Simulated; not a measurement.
# ZnO₂: a line through an energy map, part 2 of 2

One line of a two-coordinate grid on ZnO₂ (Pa-3, No. 205; 12 atoms in the cell): volume per atom is varied, at length along [111] over the lengths across it = 1.000.

DFT PBEsol, scalar-relativistic, plane waves, PAW.

## 8. The run at (9.872 Å³, 1.000)

input.yaml

```yaml
crystal:
  lattice:
    - [4.9112887029, 0.0, 0.0]
    - [0.0, 4.9112887029, 0.0]
    - [0.0, 0.0, 4.9112887029]
  atoms:
    - { symbol: Zn, position: [0.0, 0.5, 0.5] }
    - { symbol: Zn, position: [0.5, 0.5, 0.0] }
    - { symbol: Zn, position: [0.5, 0.0, 0.5] }
    - { symbol: Zn, position: [0.0, 0.0, 0.0] }
    - { symbol: O, position: [0.4125424087, 0.0874575913, 0.9125424087] }
    - { symbol: O, position: [0.0874575913, 0.9125424087, 0.4125424087] }
    - { symbol: O, position: [0.9125424087, 0.4125424087, 0.0874575913] }
    - { symbol: O, position: [0.5874575913, 0.5874575913, 0.5874575913] }
    - { symbol: O, position: [0.4125424087, 0.4125424087, 0.4125424087] }
    - { symbol: O, position: [0.0874575913, 0.5874575913, 0.9125424087] }
    - { symbol: O, position: [0.9125424087, 0.0874575913, 0.5874575913] }
    - { symbol: O, position: [0.5874575913, 0.9125424087, 0.0874575913] }
basis:
  ecutwfc: 520.0
kpoints:
  mp_grid: { grid: [6, 6, 6] }
hamiltonian:
  xc: pbesol
  pseudopotentials: { kind: paw, paw: { folder: soft_1 } }
scf:
  occupations: { method: gaussian, width: 0.05 }
output:
  forces: true
  stress: true
  eigenvalues: true
```

Started as:

```
$ dft run input.yaml --threads 4 --pin off --max-ram 8192MiB --backend cpu --events-out ev --progress --plain --runs-dir out
```

Log, cut to the lines that bear on the results:

```text
[...]
SCF converged after 9 iterations
Free energy (F): -17599.525246 eV
[...]
E sigma→0 (E₀):  -17599.525246 eV
Fermi energy:    9.503026 eV
[...]
--- Forces (eV/Å), atoms counted from 1 ---
  atom   1  Zn     0.00000000    -0.00000000    -0.00000000
  atom   2  Zn     0.00000000    -0.00000000    -0.00000000
  atom   3  Zn     0.00000000    -0.00000000    -0.00000000
  atom   4  Zn     0.00000000    -0.00000000    -0.00000000
  atom   5  O      0.10078218    -0.10078218     0.10078218
  atom   6  O     -0.10078218     0.10078218     0.10078218
  atom   7  O      0.10078218     0.10078218    -0.10078218
  atom   8  O     -0.10078218    -0.10078218    -0.10078218
[...]
--- Stress (GPa, compression-positive) ---
       -4.241155       0.000000       0.000000
        0.000000      -4.241155       0.000000
        0.000000       0.000000      -4.241155
  P = ⅓ Tr σ = -4.2412 GPa (-42.412 kbar)
--- Band table (eV; the first three rows and the last of 24) ---
[...]
```

Wall time 8.7 s (4 threads of Arm Neoverse N1, shared host); peak memory 0.61 GiB.

Energy on the map's scale: 3.5 meV/atom.

## 9. Point (10.128 Å³, 1.000)

Edit input.yaml of step 8 so:

```diff
@@ -2,5 +2,5 @@
   lattice:
-    - [4.9112887029, 0.0, 0.0]
-    - [0.0, 4.9112887029, 0.0]
-    - [0.0, 0.0, 4.9112887029]
+    - [4.9533799994, 0.0, 0.0]
+    - [0.0, 4.9533799994, 0.0]
+    - [0.0, 0.0, 4.9533799994]
   atoms:
@@ -31 +31,5 @@
   eigenvalues: true
+  write_density: true
+  write_potential: true
+  elf: true
+  volumetric_format: npy
```

Started as:

```
$ dft run input.yaml --threads 4 --pin off --max-ram 8192MiB --backend cpu --events-out ev --progress --plain --runs-dir out
```

Log, cut to the lines that bear on the results:

```text
Warning: <dir> the record states the generating functional pbe (its physics header spells it `PBE`), which answers neither for hamiltonian.xc's functional nor for the pbesol family's — results may be inconsistent (PPs are generated against a specific XC)
[...]
Warning: RAYON_NUM_THREADS=4 ignored (pool sized by the plan → 4); use --threads N
[...]
[... 4 set-up lines as earlier in the session ...]
[...]
Crystal: 12 atoms, lattice volume = 121.536 Å³
Basis set: ecut = 520 eV, 3239 PW (Γ), exchange–correlation on 80×80×80 points (8 copies of the dense FFT grid, shifted against one another)
Bands: 60, of which v1, the nominal top of the filled ones, is band 48 counted from 1 (47 counted from 0)
[... 1 set-up line as earlier in the session ...]
Space group: Pa-3 (ITA 205), of the structure as read, at distance tolerance 5.0e-5 Å
k-points: 24 of 216
[...]
SCF iter   1: F=—  HF=-17607.582996 eV  |F-HF|=—  |Δ(HF+E_count)|=         —  Δρ=1.75e-1  dr2=2.24e1  ethr=3.10e-3  ⟨swp⟩=6.4  Hψ=5621  notcnv=0  defer=16
[...]
SCF iter   9: F=-17599.408056 eV  HF=-17599.408056 eV  |F-HF|=1.99e-8  |Δ(HF+E_count)|=   8.58e-7  Δρ=5.12e-6  dr2=2.85e-8  ethr=1.04e-10  ⟨swp⟩=16.7  Hψ=11701  notcnv=0
[...]
SCF converged after 9 iterations
Free energy (F): -17599.408056 eV
[...]
E sigma→0 (E₀):  -17599.408056 eV
Fermi energy:    9.040409 eV
[...]
--- Forces (eV/Å), atoms counted from 1 ---
  atom   1  Zn     0.00000000    -0.00000000    -0.00000000
  atom   2  Zn     0.00000000    -0.00000000    -0.00000000
  atom   3  Zn     0.00000000    -0.00000000     0.00000000
  atom   4  Zn     0.00000000    -0.00000000    -0.00000000
  atom   5  O      0.19251780    -0.19251780     0.19251780
  atom   6  O     -0.19251780     0.19251780     0.19251780
  atom   7  O      0.19251780     0.19251780    -0.19251780
  atom   8  O     -0.19251780    -0.19251780    -0.19251780
[...]
--- Stress (GPa, compression-positive) ---
       -7.892983       0.000000       0.000000
        0.000000      -7.892983       0.000000
        0.000000       0.000000      -7.892983
  P = ⅓ Tr σ = -7.8930 GPa (-78.930 kbar)
--- Band table (eV; the first three rows and the last of 24) ---
[...]
```

It took 12 s on 4 threads of Arm Neoverse N1, shared host; peak memory 0.63 GiB.

Density in a lattice plane of the grid's cell (edges 4.95 and 4.95 Å, at 0.000 of the third edge), which holds Zn.

Ten even steps from '0' (0.08 e/Å³) to '9' (46.81 e/Å³):
```
531000000000000000000013
100000000000000000000000
000000000000000000000000
000000000000000000000000
000000000000000000000000
000000000000000000000000
000000000000000000000000
000000000000000000000000
000000000013431000000000
000000000015851000000000
000000000013431000000000
000000000000000000000000
000000000000000000000000
000000000000000000000000
000000000000000000000000
000000000000000000000000
000000000000000000000000
100000000000000000000000
531000000000000000000013
961000000000000000000016
```
Columns run along the first of these edges and rows up along the second, over one cell in 24 and 20 even steps from the bottom left corner. Atoms in the plane (fractional): Zn at (0.50, 0.50), Zn at (0.00, 0.00).

ELF in the same plane.

Ten even steps from ' ' (0.00) to '@' (0.87):
```
        ..::++@@@@%%######**++++++==::....      
      ....::**@@@@@@%%####++--::::..........    
..........::**@@@@@@@@@@%%++::..        ........
......    ..==##@@@@@@@@%%++::        ..........
==::..      ::==******++==::..      ::==******++
%%++::        ..::::::..........  ..==##@@@@@@@@
%%**::..        ..................::**@@@@@@@@@@
##++::..............          ....::##@@@@@@%%##
##**====++==::....              ..::**@@@@%%####
####**##%%##==....              ....==##%%##**##
######%%@@@@**::..              ....::==++====**
####%%@@@@@@##::....          ..............::++
%%@@@@@@@@@@**::..................        ..::**
%%@@@@@@@@##==..  ..........::::::..        ::++
==++******==::      ..::==++******==::      ..::
............        ::++%%@@@@@@@@##==..    ....
..........        ..::++%%@@@@@@@@@@**::........
      ..........::::--++####%%@@@@@@**::....    
        ....::==++++++**######%%@@@@++::..      
        ....==##%%%%##########%%%%##==....      
```
Columns run along the first of these edges and rows up along the second, over one cell in 24 and 20 even steps from the bottom left corner. Atoms in the plane (fractional): Zn at (0.50, 0.50), Zn at (0.00, 0.00).

Both are smooth fields of the valence electrons: close to the nuclei they are not physical.

The highest ELF values outside the cores: 0.89 in the shell around O, 0.6 Å from O; 0.89 on the O–Zn line, 0.7 Å from O; 0.88 beside O, off the lines to its neighbours, 0.6 Å from O.

Energy on the map's scale: 13 meV/atom.

## 10. The run at (10.385 Å³, 1.000)

Edit input.yaml of step 9 so:

```diff
@@ -2,5 +2,5 @@
   lattice:
-    - [4.9533799994, 0.0, 0.0]
-    - [0.0, 4.9533799994, 0.0]
-    - [0.0, 0.0, 4.9533799994]
+    - [4.9949281904, 0.0, 0.0]
+    - [0.0, 4.9949281904, 0.0]
+    - [0.0, 0.0, 4.9949281904]
   atoms:
@@ -31,5 +31 @@
   eigenvalues: true
-  write_density: true
-  write_potential: true
-  elf: true
-  volumetric_format: npy
```

Started as:

```
$ dft run input.yaml --threads 4 --pin off --max-ram 8192MiB --backend cpu --events-out ev --progress --plain --runs-dir out
```

Log, cut to the lines that bear on the results:

```text
[...]
SCF converged after 9 iterations
Free energy (F): -17599.224887 eV
[...]
E sigma→0 (E₀):  -17599.224887 eV
Fermi energy:    8.600217 eV
[...]
--- Forces (eV/Å), atoms counted from 1 ---
  atom   1  Zn     0.00000000    -0.00000000     0.00000000
  atom   2  Zn     0.00000000    -0.00000000    -0.00000000
  atom   3  Zn     0.00000000    -0.00000000     0.00000000
  atom   4  Zn     0.00000000    -0.00000000    -0.00000000
  atom   5  O      0.27810750    -0.27810750     0.27810750
  atom   6  O     -0.27810750     0.27810750     0.27810750
  atom   7  O      0.27810750     0.27810750    -0.27810750
  atom   8  O     -0.27810750    -0.27810750    -0.27810750
[...]
--- Stress (GPa, compression-positive) ---
      -11.060003       0.000000       0.000000
        0.000000     -11.060003       0.000000
        0.000000       0.000000     -11.060003
  P = ⅓ Tr σ = -11.0600 GPa (-110.600 kbar)
--- Band table (eV; the first three rows and the last of 24) ---
[...]
```

Wall time 9.3 s (4 threads of Arm Neoverse N1, shared host); peak memory 0.63 GiB.

That is 29 meV/atom from the zero.

## 11. What came out

The summary covers parts 1 to 2.

```
volume per atom (Å³)  step  energy (meV/atom)  slope (meV/atom per Å³)  pressure (GPa)  band gap on the k-mesh (eV)  largest force on an atom (eV/Å)
               8.846     3                 38                     −107            17.1                         2.52                             0.60
               9.103     4                 16                      −66            10.5                         2.42                             0.38
               9.359     7                3.8                      −31             4.9                         2.33                             0.18
               9.616     –                  0                        0             0.0                         2.23                             0.00
               9.872     8                3.5                       26            −4.2                         2.15                             0.17
              10.128     9                 13                       49            −7.9                         2.06                             0.33
              10.385    10                 29                       69           −11.1                         1.98                             0.48
```

Energies count from the relaxed crystal. Rows without a step come from runs not printed here or follow by symmetry. Slopes come from the forces (and the stress, where the cell changes), not from differences of energies.

| run | outcome |
| --- | --- |
| step 5, run with method left out, width left out (against step 4) | refused |

The lowest point of the line is at 9.616 Å³, 0 meV/atom from the zero. A fit to energies and slopes at the lowest point and its two neighbours puts the minimum at 9.6155 Å³, with a curvature of about 110 meV/atom per (Å³)². V·d²E/dV² there is about 170 GPa, a bulk modulus under this line's constraint. The highest point computed, at 8.846 Å³, lies 38 meV/atom above the lowest. This is one cut through a surface in two coordinates; it holds the lowest point sampled, which need not be a minimum. A rigid map gives upper bounds: relaxing the other coordinates can only lower a point. The gap on the mesh closes on part of the grid.

These are semilocal Kohn-Sham gaps, which aren't the measured quantity. Such gaps usually fall short of the measured ones.
